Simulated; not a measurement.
# NaI (Fm-3m): dielectric-dependent hybrid calculation, by script

A script is to give a dielectric-dependent hybrid calculation; the system is NaI (Fm-3m).

Program: an electronic-structure code, driven from Python. The levels of theory stand in the script. These are calculated values, not measurements.

### Step 1. The system

The structure is cubic, space group Fm-3m (No. 225). Conventional cell: a = 6.473 Å, b = 6.473 Å, c = 6.473 Å, α = 90.00°, β = 90.00°, γ = 90.00°. Around Na (site symmetry m-3m) lie 6 I at 3.24 Å. Around I (site symmetry m-3m) lie 6 Na at 3.24 Å.

The script reads POSCAR_nai:

```text
NaI
1.0
   0.00000000    3.23640000    3.23640000
   3.23640000    0.00000000    3.23640000
   3.23640000    3.23640000    0.00000000
Na I
1 1
Direct
   0.00000000    0.00000000    0.00000000
   0.50000000    0.50000000    0.50000000
```

### Step 2. The script

Input file ddh.py:

```python
"""A hybrid whose exact exchange is one over the dielectric constant of NaI."""

import warnings

import dft as az
from ase.io import read
import numpy as np


def count_gap(report):
    # lowest empty less highest filled band, counting bands; zero where they overlap
    return max(report.get("gap_by_band_count_ev") or 0.0, 0.0)


def main() -> None:
    warnings.simplefilter("ignore", az.DeckWarning)

    atoms = read("POSCAR_nai", format="vasp")
    cell = az.Crystal.from_ase(atoms)

    job = (
        cell.calculation()
        .kpoints(4, 4, 4, center="gamma")
        .occupations("fixed")
        .band_table()
    )
    semilocal = job.functional("pbe").run().report
    hybrid = job.functional(exchange="pbe", correlation="pbe", exact_fraction="inverse_dielectric").run().report
    alpha = hybrid["hybrid"]["exact_exchange_fraction"]
    print(f"fraction of exact exchange {alpha:.4f}, so eps_inf = {1 / alpha:.2f}")
    print(f"gap by band count: {count_gap(semilocal):.3f} eV semilocal, {count_gap(hybrid):.3f} eV hybrid")


if __name__ == "__main__":
    main()
```

### Step 3. What the engine is handed

The package turns the script's settings into the engine's input (first run):

```yaml
crystal:
  lattice:
    - [0.0, 3.2364, 3.2364]
    - [3.2364, 0.0, 3.2364]
    - [3.2364, 3.2364, 0.0]
  atoms:
    - { symbol: Na, position: [0.0, 0.0, 0.0] }
    - { symbol: I, position: [0.5, 0.5, 0.5] }
kpoints:
  mp_grid:
    grid: [4, 4, 4]
    shift: [0.0, 0.0, 0.0]
hamiltonian:
  xc: pbe
scf:
  occupations:
    method: fixed
output:
  eigenvalues: true
```

### Step 4. Launch

Launch:

```bash
$ python ddh.py
```

Output:

```text
fraction of exact exchange 0.2964, so eps_inf = 3.37
gap by band count: 3.642 eV semilocal, 5.677 eV hybrid
```

Run time: 22 s. Hardware: 1 thread of Arm Neoverse V2, shared host; peak memory 1 GiB.

### Step 5. Inputs of later runs

The engine's inputs for the other runs:

Run 2, against run 1:

```diff
@@ -14 +14,5 @@
-  xc: pbe
+  xc:
+    exchange: pbe
+    correlation: pbe
+    exx:
+      coeff: inverse_dielectric
```

### Step 6. What each run gave

From the records of these 2 runs:

```csv
run,functional,hamiltonian.xc.exchange,hamiltonian.xc.correlation,energy (eV/atom),gap on the mesh (eV),SCF cycles,CPU time (s)
1,pbe,not set,not set,-4500.9385,3.64,8,0.56
2,not set,pbe,pbe,-4503.4708,5.68,10,20
```

Totals hang on method, basis and potentials, so only like runs compare.

### Step 7. Outcome

```
       quantity                                                          value
  runs compared                                                              2
gap on the mesh  3.64 (pbe) to 5.68 eV (the functional composed in the script)
```

In words: The fraction is 0.2964, one over a mean dielectric constant (a third of the trace) of 3.37. It opens the gap from 3.642 to 5.677 eV, by 2.03 eV. Notes:
- Energy and stress may still move on a finer k-point mesh.
- Gaps and levels are Kohn-Sham values on a finite set of k-points, without spin-orbit coupling.
- The gaps are those of a coarse mesh; the run finds the dielectric constant of the semilocal functional on meshes of its own.
